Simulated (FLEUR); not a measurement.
**RbAu under changes of volume**

One of the cells (34.410 Å³/atom); the others are scaled copies at fixed shape and fractional positions:

```
Au Rb
1.0
     4.09800    0.00000    0.00000
     0.00000    4.09800    0.00000
     0.00000    0.00000    4.09800
Au Rb
1 1
Cartesian
  0.0000 0.0000 0.0000
  2.0490 2.0490 2.0490
```

| Property | Result |
| --- | --- |
| Program | FLEUR MaX-R8.1 (later development tree) |
| Functional | r2SCAN |
| Potentials or basis | all-electron |
| Basis | FLAPW |
| Kmax | 4.1 1/bohr |
| k mesh | 7 × 7 × 7 |
| Occupations | fermi-dirac, width 0.05 eV |
| Spin | no spin polarisation |

```csv
volume (Å³/atom),energy over the lowest point (meV/atom),gap on the mesh (eV)
32.345,?,?
33.034,2.99,1.31
34.410,0.00,1.33
35.786,1.61,1.38
36.475,4.25,1.40
```

Question: What does the run at 32.345 Å³/atom give?

Answer: Energy over the lowest point 7.19 meV/atom; gap on the mesh 1.30 eV.

Worked out: A Birch-Murnaghan fit of order 2 (a polynomial in V^(-2/3)) to the other rows has its minimum at 34.55 Å³/atom with B0 = V·E''(V) = 14.0 GPa. It gives 6.72 meV/atom at 32.345 Å³/atom, against the run's 7.19. 

Energies are extrapolated to zero smearing.

Caveats: the meta-GGA is that of a development version, with a GGA for the radial functions and cores and without core tails; spin-orbit coupling is left out, which moves the levels of the heavy elements; an odd mesh through Γ misses points on the zone boundary, where band edges often lie.

Cost: 5 timed runs behind this (r2SCAN equation of state; inputs of 2 atoms) took 52 to 71 s of wall time each (median 67 s), on one thread of Arm Neoverse V2. Launch command: `inpgen -f crystal.txt -profile fastHighL; fleur_MPI`. The hosts were shared with other jobs, which can slow a run.
